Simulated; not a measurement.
# C₂H₈NO₂Y: single points with varied inputs

Aim: run C₂H₈NO₂Y under a spread of inputs, and see what each costs and gives.

The runs use an electronic-structure code, Gaussian basis; the settings change from run to run.

**1. The molecule**

The structure was relaxed beforehand with PBE0-D4 in a triple-zeta def2 set. Y takes a core potential in def2 sets; no spin-orbit term is included.

14 atoms, charge 0, spin multiplicity 1.

Atoms are counted from 1 here; the program's logs count them from 0.

Bond lengths: C1–N2 1.441 Å, C1–H7 1.103 Å, C1–H8 1.103 Å, C1–H9 1.095 Å, N2–C3 1.441 Å, N2–Y4 2.150 Å, C3–H10 1.096 Å, C3–H11 1.103 Å, C3–H12 1.103 Å, Y4–O5 2.034 Å, Y4–O6 2.034 Å, O5–H13 0.952 Å, O6–H14 0.952 Å. Angles: N2–C1–H7 112.2°, N2–C1–H8 112.2°, N2–C1–H9 111.0°, H7–C1–H8 106.5°, H7–C1–H9 107.3°, H8–C1–H9 107.3°, C1–N2–C3 111.0°, C1–N2–Y4 124.5°, C3–N2–Y4 124.5°, N2–C3–H10 111.0°, N2–C3–H11 112.2°, N2–C3–H12 112.2°, H10–C3–H11 107.3°, H10–C3–H12 107.3°, H11–C3–H12 106.5°, N2–Y4–O5 115.8°, N2–Y4–O6 115.8°, O5–Y4–O6 128.5° and more.

**2. B2GP-PLYP/STO-3G**

Options: charge -1, multiplicity 2, high accuracy, the search for lower states set to full.

Input file in.yaml:

```yaml
crystal:
  periodic: [false, false, false]
  atoms:
    - {symbol: C, position_ang: [0.467985, -0.288099, 1.712580]}
    - {symbol: N, position_ang: [0.226266, -0.382760, 0.294809]}
    - {symbol: C, position_ang: [0.680062, -1.648985, -0.223140]}
    - {symbol: Y, position_ang: [-0.688607, 1.159586, -0.891569]}
    - {symbol: O, position_ang: [-1.226159, 2.844864, 0.112207]}
    - {symbol: O, position_ang: [-0.900972, 0.743652, -2.871071]}
    - {symbol: H, position_ang: [1.538880, -0.378783, 1.959702]}
    - {symbol: H, position_ang: [-0.052354, -1.079238, 2.277785]}
    - {symbol: H, position_ang: [0.123111, 0.674251, 2.106299]}
    - {symbol: H, position_ang: [0.496413, -1.721102, -1.300737]}
    - {symbol: H, position_ang: [0.169326, -2.501782, 0.254344]}
    - {symbol: H, position_ang: [1.760547, -1.801354, -0.063676]}
    - {symbol: H, position_ang: [-1.528921, 3.685935, 0.439985]}
    - {symbol: H, position_ang: [-1.065587, 0.693795, -3.807518]}
basis:
  gaussian: {orbitals: STO-3G}
total_charge: -1
magnetization: {spin_polarized: true, initial_magnetization: 1}
hamiltonian: {xc: {name: B2GP-PLYP}}
accuracy: high
scf: {lower_state_search: full}
output: {forces: true}
```

Launch:

```bash
$ dft run in.yaml --threads 2 --pin off --events-out ev --progress --plain --max-ram 20480MiB --backend cpu
```

The program printed:

```text
Functional definition: B2GP-PLYP
  name "B2GP-PLYP"
  cite "Karton, Tarnopolsky, Lamère, Schatz & Martin, J. Phys. Chem. A 112, 12868 (2008) doi:10.1021/jp801805p"
  cite "Becke, Phys. Rev. A 38, 3098 (1988) doi:10.1103/PhysRevA.38.3098"
  cite "Lee, Yang & Parr, Phys. Rev. B 37, 785 (1988) doi:10.1103/PhysRevB.37.785"
  parameter a = 0.65
  parameter c = 0.36
  exchange = (1 - a)*b88_x + a*exact_x
  correlation = (1 - c)*lyp_c + c*(mp2_os + mp2_ss)
1283 factors; integrals over basis functions are off by at most 9.5e-9 eV
mean field evaluation 1: about -97424.7383 eV, gradient 1.8e1 eV
mean field evaluation 2: about -97424.8854 eV, gradient 1.8e1 eV
mean field evaluation 4: about -97427.6780 eV, gradient 2.2e0 eV
mean field evaluation 8: about -97427.7289 eV, gradient 8.6e-2 eV
mean field evaluation 16: about -97427.7291 eV, gradient 8.4e-5 eV
mean field evaluation 32: about -97357.8002 eV, gradient 1.2e2 eV
mean field evaluation 64: about -97427.7281 eV, gradient 2.1e-1 eV
mean field evaluation 96: about -97427.7291 eV, gradient 5.0e-5 eV
mean field evaluation 128: about -97427.7291 eV, gradient 1.3e-6 eV
mean field evaluation 160: about -97423.8213 eV, gradient 2.4e1 eV
mean field -97427.72909578 eV, -3580.4030053833 hartree, gradient 5.6e-8 eV, S^2 0.755627; 6 other end points of the search recorded, 0 dependent functions left out
19 core orbitals not correlated: weight in the atoms' cores, before any rotation towards them, 1.000 or more for the frozen orbitals, at most 0.000 for the correlated occupied ones
reference -97427.72911693 eV, -3580.4030061606 hartree; 23, 22 occupied and 18, 19 virtual orbitals, 1283 factors
second order -10.40913463 eV of doubles, -0.00000000 eV of singles
the calculation of the forces begins
Total energy: -97431.47640540 eV, -3580.5407164718 hartree
Atom 0 at     0.467985    -0.288099     1.712580 Å, force     0.337208    -0.207295     1.227865 eV/Å
Atom 1 at     0.226266    -0.382760     0.294809 Å, force    -0.361202     0.606608    -0.465825 eV/Å
Atom 2 at     0.680062    -1.648985    -0.223140 Å, force     0.488703    -1.183915    -0.160685 eV/Å
Atom 3 at    -0.688607     1.159586    -0.891569 Å, force    -1.138043     1.922834    -1.476862 eV/Å
Atom 4 at    -1.226159     2.844864     0.112207 Å, force     1.213534    -3.445815    -1.474458 eV/Å
Atom 5 at    -0.900972     0.743652    -2.871071 Å, force     0.629582     0.323215     3.873905 eV/Å
Atom 6 at     1.538880    -0.378783     1.959702 Å, force     0.407173    -0.060834     0.306476 eV/Å
Atom 7 at    -0.052354    -1.079238     2.277785 Å, force    -0.110534    -0.288322     0.409851 eV/Å
Atom 8 at     0.123111     0.674251     2.106299 Å, force    -0.119780     0.268371    -0.006961 eV/Å
Atom 9 at     0.496413    -1.721102    -1.300737 Å, force    -0.091217     0.087523    -0.264603 eV/Å
Atom 10 at     0.169326    -2.501782     0.254344 Å, force    -0.078891    -0.492923     0.119339 eV/Å
Atom 11 at     1.760547    -1.801354    -0.063676 Å, force     0.439404    -0.265169     0.015498 eV/Å
Atom 12 at    -1.528921     3.685935     0.439985 Å, force    -1.058945     2.986709     1.245331 eV/Å
Atom 13 at    -1.065587     0.693795    -3.807518 Å, force    -0.556994    -0.250987    -3.348871 eV/Å
Dipole moment:     0.041243    -0.067880     0.051942 e Å
```

It took 43 s on 2 threads of AMD EPYC 7R13, shared host.

Largest force 3.940 eV/Å, ⟨S²⟩ 0.756.

**3. RPBE/x2c-TZVPPall**

Options: D3(BJ) dispersion.

Changes to in.yaml since step 2:

```diff
@@ -18,8 +18,3 @@
 basis:
-  gaussian: {orbitals: STO-3G}
-total_charge: -1
-magnetization: {spin_polarized: true, initial_magnetization: 1}
-hamiltonian: {xc: {name: B2GP-PLYP}}
-accuracy: high
-scf: {lower_state_search: full}
-output: {forces: true}
+  gaussian: {orbitals: x2c-TZVPPall}
+hamiltonian: {xc: {name: RPBE}, dispersion: d3bj}
```

Launch:

```bash
$ dft run in.yaml --threads 2 --pin off --events-out ev --progress --plain --max-ram 20480MiB --backend cuda --devices 0, --max-vram 18GiB
```

The program printed:

```text
Functional definition: RPBE
  name "RPBE"
  cite "Hammer, Hansen & Nørskov, Phys. Rev. B 59, 7413 (1999) doi:10.1103/PhysRevB.59.7413"
  cite "Perdew, Burke & Ernzerhof, Phys. Rev. Lett. 77, 3865 (1996) doi:10.1103/PhysRevLett.77.3865"
  parameter kappa = 0.804
  parameter beta = 0.06672455060314922
  exchange = rpbe_x(kappa = kappa, mu = beta*pi^2/3)
  correlation = pbe_c(beta = beta)
1799 factors; their error is unknown
mean field evaluation 1: about -99877.9590 eV, gradient 1.3e2 eV
mean field evaluation 2: about -99587.4076 eV, gradient 3.3e2 eV
mean field evaluation 4: about -99907.7266 eV, gradient 3.0e1 eV
mean field evaluation 8: about -99909.4229 eV, gradient 3.3e-1 eV
mean field evaluation 16: about -99909.3907 eV, gradient 1.6e-3 eV
mean field -99909.39070852 eV, -3671.6023875207 hartree, gradient 4.1e-5 eV, S^2 0.000000; 0 other end points of the search recorded, 0 dependent functions left out
reference -99909.39079759 eV, -3671.6023907940 hartree; 41, 41 occupied and 305, 305 virtual orbitals, 1799 factors
Total energy: -99910.93759982 eV, -3671.6592347274 hartree
Relativity: scalar
```

It took 2.7 s on 1 × H100 (card shared with other runs) with 2 threads of AMD EPYC 7R13, shared host; peak host memory 0.88 GiB.

**4. CAM-B3LYP/def2-SVP**

Options: density fitting with def2-universal-jkfit, a grid of angular degree 47, a point charge of -1.00 e beside it, D3(BJ) dispersion.

Changes to in.yaml since step 3:

```diff
@@ -18,3 +18,3 @@
 basis:
-  gaussian: {orbitals: x2c-TZVPPall}
-hamiltonian: {xc: {name: RPBE}, dispersion: d3bj}
+  gaussian: {orbitals: def2-SVP, fitting: {mean_field: def2-universal-jkfit}, final_grid: {core_spheres: 20, valence_spheres: 16, degree: 47}, point_charges: [{charge: -1.00, position_ang: [6.208, 0.702, -0.969]}]}
+hamiltonian: {xc: {name: CAM-B3LYP}, dispersion: d3bj}
```

Launch:

```bash
$ dft run in.yaml --threads 2 --pin off --events-out ev --progress --plain --max-ram 20480MiB --backend cpu
```

The program printed:

```text
Functional definition: CAM-B3LYP
  name "CAM-B3LYP"
  cite "Yanai, Tew & Handy, Chem. Phys. Lett. 393, 51 (2004) doi:10.1016/j.cplett.2004.06.011"
  cite "Iikura, Tsuneda, Yanai & Hirao, J. Chem. Phys. 115, 3540 (2001) doi:10.1063/1.1383587"
  cite "Becke, Phys. Rev. A 38, 3098 (1988) doi:10.1103/PhysRevA.38.3098"
  cite "Lee, Yang & Parr, Phys. Rev. B 37, 785 (1988) doi:10.1103/PhysRevB.37.785"
  cite "Vosko, Wilk & Nusair, Can. J. Phys. 58, 1200 (1980) doi:10.1139/p80-159"
  parameter alpha = 0.19
  parameter beta = 0.46
  parameter omega = 0.33/bohr
  parameter ac = 0.81
  # Exact exchange under (alpha + beta erf(omega r))/r, Becke's under what is left of 1/r.
  exchange = (1 - alpha - beta)*b88_x + beta*b88_x_sr(omega) + alpha*exact_x + beta*exact_x_lr(omega)
  correlation = (1 - ac)*vwn5_c + ac*lyp_c
780 factors; integrals over basis functions are off by at most 2.4e-1 eV
780 factors; integrals over basis functions are off by at most 2.1e-5 eV
mean field evaluation 1: about -8808.4852 eV, gradient 9.2e1 eV
mean field evaluation 2: about -8781.5935 eV, gradient 1.5e2 eV
mean field evaluation 4: about -8825.2238 eV, gradient 3.4e0 eV
mean field evaluation 8: about -8825.2491 eV, gradient 1.3e-1 eV
mean field evaluation 16: about -8825.2492 eV, gradient 5.2e-5 eV
mean field -8825.24915590 eV, -324.3219245105 hartree, gradient 5.2e-5 eV, S^2 0.000000; 0 other end points of the search recorded, 0 dependent functions left out
reference -8825.24932632 eV, -324.3219307733 hartree; 27, 27 occupied and 114, 114 virtual orbitals, 780 factors
Total energy: -8825.49124517 eV, -324.3308211271 hartree
```

Run time: 4.4 s. Hardware: 2 threads of AMD EPYC 7R13, shared host.

**5. MP2/STO-3G**

This run has a grid of angular degree 47, correlated electrons set to all, the search for lower states set to full.

Changes to in.yaml since step 4:

```diff
@@ -18,3 +18,6 @@
 basis:
-  gaussian: {orbitals: def2-SVP, fitting: {mean_field: def2-universal-jkfit}, final_grid: {core_spheres: 20, valence_spheres: 16, degree: 47}, point_charges: [{charge: -1.00, position_ang: [6.208, 0.702, -0.969]}]}
-hamiltonian: {xc: {name: CAM-B3LYP}, dispersion: d3bj}
+  gaussian: {orbitals: STO-3G, final_grid: {core_spheres: 20, valence_spheres: 16, degree: 47}}
+hamiltonian: {xc: {name: HF}}
+correlation: {method: mp2, electrons: all}
+scf: {lower_state_search: full}
+output: {forces: true}
```

Launched as before.

The program printed:

```text
Functional definition: HF
  name "HF"
  cite "Fock, Z. Phys. 61, 126 (1930) doi:10.1007/BF01340294"
  parent pbe
  exchange = exact_x
  correlation = 0
788 factors; integrals over basis functions are off by at most 1.2e-4 eV
mean field evaluation 1: about -97373.9071 eV, gradient 3.3e1 eV
mean field evaluation 2: about -97374.0987 eV, gradient 3.3e1 eV
mean field evaluation 4: about -97377.8533 eV, gradient 2.5e0 eV
mean field evaluation 8: about -97377.8845 eV, gradient 6.1e-2 eV
mean field evaluation 16: about -97359.1184 eV, gradient 6.2e1 eV
mean field evaluation 32: about -97377.6757 eV, gradient 7.6e-1 eV
mean field -97377.88457745 eV, -3578.5712531205 hartree, gradient 2.8e-6 eV, S^2 0.000000; 3 other end points of the search recorded, 0 dependent functions left out
reference -97377.88457745 eV, -3578.5712531205 hartree; 41, 41 occupied and 19, 19 virtual orbitals, 788 factors
second order -8.92509839 eV of doubles, -0.00000000 eV of singles
the calculation of the forces begins
Total energy: -97386.80967584 eV, -3578.8992444368 hartree
Atom 0 at     0.467985    -0.288099     1.712580 Å, force     0.421210    -0.014310     2.072026 eV/Å
Atom 1 at     0.226266    -0.382760     0.294809 Å, force    -0.911408     1.535483    -1.179867 eV/Å
Atom 2 at     0.680062    -1.648985    -0.223140 Å, force     0.713457    -1.897346    -0.604955 eV/Å
Atom 3 at    -0.688607     1.159586    -0.891569 Å, force    -1.102672     1.862787    -1.430200 eV/Å
Atom 4 at    -1.226159     2.844864     0.112207 Å, force     1.440724    -4.156509    -1.897187 eV/Å
Atom 5 at    -0.900972     0.743652    -2.871071 Å, force     0.720174     0.498018     4.708340 eV/Å
Atom 6 at     1.538880    -0.378783     1.959702 Å, force     0.453721    -0.056976     0.154714 eV/Å
Atom 7 at    -0.052354    -1.079238     2.277785 Å, force    -0.191440    -0.340553     0.283499 eV/Å
Atom 8 at     0.123111     0.674251     2.106299 Å, force    -0.170970     0.441174     0.117189 eV/Å
Atom 9 at     0.496413    -1.721102    -1.300737 Å, force    -0.105857     0.025559    -0.474132 eV/Å
Atom 10 at     0.169326    -2.501782     0.254344 Å, force    -0.182146    -0.401336     0.197617 eV/Å
Atom 11 at     1.760547    -1.801354    -0.063676 Å, force     0.463582    -0.117419     0.068367 eV/Å
Atom 12 at    -1.528921     3.685935     0.439985 Å, force    -1.017785     2.882119     1.222092 eV/Å
Atom 13 at    -1.065587     0.693795    -3.807518 Å, force    -0.530591    -0.260693    -3.237504 eV/Å
Dipole moment:    -0.139099     0.233556    -0.180021 e Å
```

Wall time 2.4 s (2 threads of AMD EPYC 7R13, shared host).

Largest force 4.791 eV/Å, dipole 1.57 D.

**6. B2GP-PLYP/def2-TZVPD**

Set apart from the defaults: atoms shaken by 0.08 Å.

Input file in.yaml:

```yaml
crystal:
  periodic: [false, false, false]
  atoms:
    - {symbol: C, position_ang: [0.497466, -0.236541, 1.725871]}
    - {symbol: N, position_ang: [0.204796, -0.242480, 0.297502]}
    - {symbol: C, position_ang: [0.774468, -1.692240, -0.401816]}
    - {symbol: Y, position_ang: [-0.604955, 1.018966, -0.929354]}
    - {symbol: O, position_ang: [-1.264323, 2.768073, 0.089648]}
    - {symbol: O, position_ang: [-0.896292, 0.872706, -2.888393]}
    - {symbol: H, position_ang: [1.475106, -0.385925, 1.965533]}
    - {symbol: H, position_ang: [-0.051116, -1.172092, 2.259829]}
    - {symbol: H, position_ang: [0.069192, 0.696896, 2.172900]}
    - {symbol: H, position_ang: [0.614634, -1.668160, -1.248015]}
    - {symbol: H, position_ang: [0.187688, -2.349192, 0.201666]}
    - {symbol: H, position_ang: [1.742984, -1.872165, -0.078029]}
    - {symbol: H, position_ang: [-1.511701, 3.656738, 0.521735]}
    - {symbol: H, position_ang: [-1.019318, 0.738702, -3.784420]}
basis:
  gaussian: {orbitals: def2-TZVPD}
hamiltonian: {xc: {name: B2GP-PLYP}}
output: {forces: true}
```

Launch:

```bash
$ dft run in.yaml --threads 2 --pin off --events-out ev --progress --plain --max-ram 20480MiB --backend cuda --devices 0, --max-vram 18GiB
```

The program printed:

```text
Functional definition: B2GP-PLYP
  name "B2GP-PLYP"
  cite "Karton, Tarnopolsky, Lamère, Schatz & Martin, J. Phys. Chem. A 112, 12868 (2008) doi:10.1021/jp801805p"
  cite "Becke, Phys. Rev. A 38, 3098 (1988) doi:10.1103/PhysRevA.38.3098"
  cite "Lee, Yang & Parr, Phys. Rev. B 37, 785 (1988) doi:10.1103/PhysRevB.37.785"
  parameter a = 0.65
  parameter c = 0.36
  exchange = (1 - a)*b88_x + a*exact_x
  correlation = (1 - c)*lyp_c + c*(mp2_os + mp2_ss)
2175 factors; integrals over basis functions are off by at most 1.1e-3 eV
mean field evaluation 1: about -8796.6034 eV, gradient 8.8e1 eV
mean field evaluation 2: about -8796.6635 eV, gradient 8.8e1 eV
mean field evaluation 4: about -8810.5985 eV, gradient 9.4e0 eV
mean field evaluation 8: about -8810.7838 eV, gradient 1.1e0 eV
mean field evaluation 16: about -8810.7863 eV, gradient 6.3e-4 eV
mean field -8810.78627077 eV, -323.7904232852 hartree, gradient 1.6e-6 eV, S^2 0.000000; 0 other end points of the search recorded, 0 dependent functions left out
5 core orbitals not correlated: weight in the atoms' cores, before any rotation towards them, 1.000 or more for the frozen orbitals, at most 0.000 for the correlated occupied ones
reference -8810.78643930 eV, -323.7904294788 hartree; 22, 22 occupied and 276, 276 virtual orbitals, 2175 factors
second order -40.90359415 eV of doubles, -0.00000000 eV of singles
the calculation of the forces begins
Total energy: -8825.51173320 eV, -324.3315740482 hartree
Atom 0 at     0.497466    -0.236541     1.725871 Å, force    -4.703552    -1.584343     0.259702 eV/Å
Atom 1 at     0.204796    -0.242480     0.297502 Å, force     3.797936    -5.404555     1.754193 eV/Å
Atom 2 at     0.774468    -1.692240    -0.401816 Å, force    -0.015970     2.715069    16.976471 eV/Å
Atom 3 at    -0.604955     1.018966    -0.929354 Å, force    -2.580019     5.129659    -0.796721 eV/Å
Atom 4 at    -1.264323     2.768073     0.089648 Å, force    -0.288053     1.615455     0.853888 eV/Å
Atom 5 at    -0.896292     0.872706    -2.888393 Å, force     0.246881    -0.174873     0.676604 eV/Å
Atom 6 at     1.475106    -0.385925     1.965533 Å, force     3.016555     0.031792     0.555014 eV/Å
Atom 7 at    -0.051116    -1.172092     2.259829 Å, force     0.905688     1.986858    -0.931461 eV/Å
Atom 8 at     0.069192     0.696896     2.172900 Å, force     0.559808    -0.808399    -0.256000 eV/Å
Atom 9 at     0.614634    -1.668160    -1.248015 Å, force    -2.734348     0.170955   -15.060597 eV/Å
Atom 10 at     0.187688    -2.349192     0.201666 Å, force    -0.644942    -0.946263    -0.344426 eV/Å
Atom 11 at     1.742984    -1.872165    -0.078029 Å, force     2.087251     0.176012     0.067528 eV/Å
Atom 12 at    -1.511701     3.656738     0.521735 Å, force     0.667494    -2.525160    -1.268982 eV/Å
Atom 13 at    -1.019318     0.738702    -3.784420 Å, force    -0.314731    -0.382209    -2.485211 eV/Å
Dipole moment:     0.262011    -0.423644    -0.069491 e Å
```

Run time: 3.7 s. Hardware: 1 × H100 (card shared with other runs) with 2 threads of AMD EPYC 7R13, shared host; peak host memory 1.8 GiB.

Largest force 17.192 eV/Å, dipole 2.42 D.

**7. rPW86-PBE/def2-SVPD**

Set apart from the defaults: charge -1, multiplicity 2, finite nuclei, D3(BJ) dispersion, relativity set to scalar.

Input file in.yaml:

```yaml
crystal:
  periodic: [false, false, false]
  atoms:
    - {symbol: C, position_ang: [0.467985, -0.288099, 1.712580]}
    - {symbol: N, position_ang: [0.226266, -0.382760, 0.294809]}
    - {symbol: C, position_ang: [0.680062, -1.648985, -0.223140]}
    - {symbol: Y, position_ang: [-0.688607, 1.159586, -0.891569]}
    - {symbol: O, position_ang: [-1.226159, 2.844864, 0.112207]}
    - {symbol: O, position_ang: [-0.900972, 0.743652, -2.871071]}
    - {symbol: H, position_ang: [1.538880, -0.378783, 1.959702]}
    - {symbol: H, position_ang: [-0.052354, -1.079238, 2.277785]}
    - {symbol: H, position_ang: [0.123111, 0.674251, 2.106299]}
    - {symbol: H, position_ang: [0.496413, -1.721102, -1.300737]}
    - {symbol: H, position_ang: [0.169326, -2.501782, 0.254344]}
    - {symbol: H, position_ang: [1.760547, -1.801354, -0.063676]}
    - {symbol: H, position_ang: [-1.528921, 3.685935, 0.439985]}
    - {symbol: H, position_ang: [-1.065587, 0.693795, -3.807518]}
basis:
  gaussian: {orbitals: def2-SVPD, nuclear_model: gaussian}
total_charge: -1
magnetization: {spin_polarized: true, initial_magnetization: 1}
hamiltonian: {xc: {name: rPW86-PBE}, dispersion: d3bj, pseudopotentials: {relativity: scalar}}
```

Launch:

```bash
$ dft run in.yaml --threads 2 --pin off --events-out ev --progress --plain --max-ram 20480MiB --backend cpu
```

The program printed:

```text
Functional definition: rPW86-PBE
  name "rPW86-PBE"
  cite "Murray, Lee & Langreth, J. Chem. Theory Comput. 5, 2754 (2009) doi:10.1021/ct900365q"
  cite "Perdew, Burke & Ernzerhof, Phys. Rev. Lett. 77, 3865 (1996) doi:10.1103/PhysRevLett.77.3865"
  parent pbe
  exchange = rpw86_x
  correlation = pbe_c
1690 factors; their error is unknown
mean field evaluation 1: about -8836.1248 eV, gradient 6.3e1 eV
mean field evaluation 2: about -8657.4261 eV, gradient 1.8e2 eV
mean field evaluation 4: about -8851.5007 eV, gradient 1.6e1 eV
mean field evaluation 8: about -8852.6679 eV, gradient 1.0e-1 eV
mean field evaluation 16: about -8852.5863 eV, gradient 3.2e-3 eV
mean field evaluation 32: about -8851.4107 eV, gradient 1.4e-1 eV
mean field -8852.58631286 eV, -325.3265464992 hartree, gradient 7.1e-5 eV, S^2 0.751167; 3 other end points of the search recorded, 0 dependent functions left out
reference -8852.58648240 eV, -325.3265527295 hartree; 28, 27 occupied and 176, 177 virtual orbitals, 1690 factors
Total energy: -8852.86593428 eV, -325.3368223969 hartree
Relativity: scalar
```

It took 27 s on 2 threads of AMD EPYC 7R13, shared host.

⟨S²⟩ 0.751.

(Continued in part 2 of 2.)
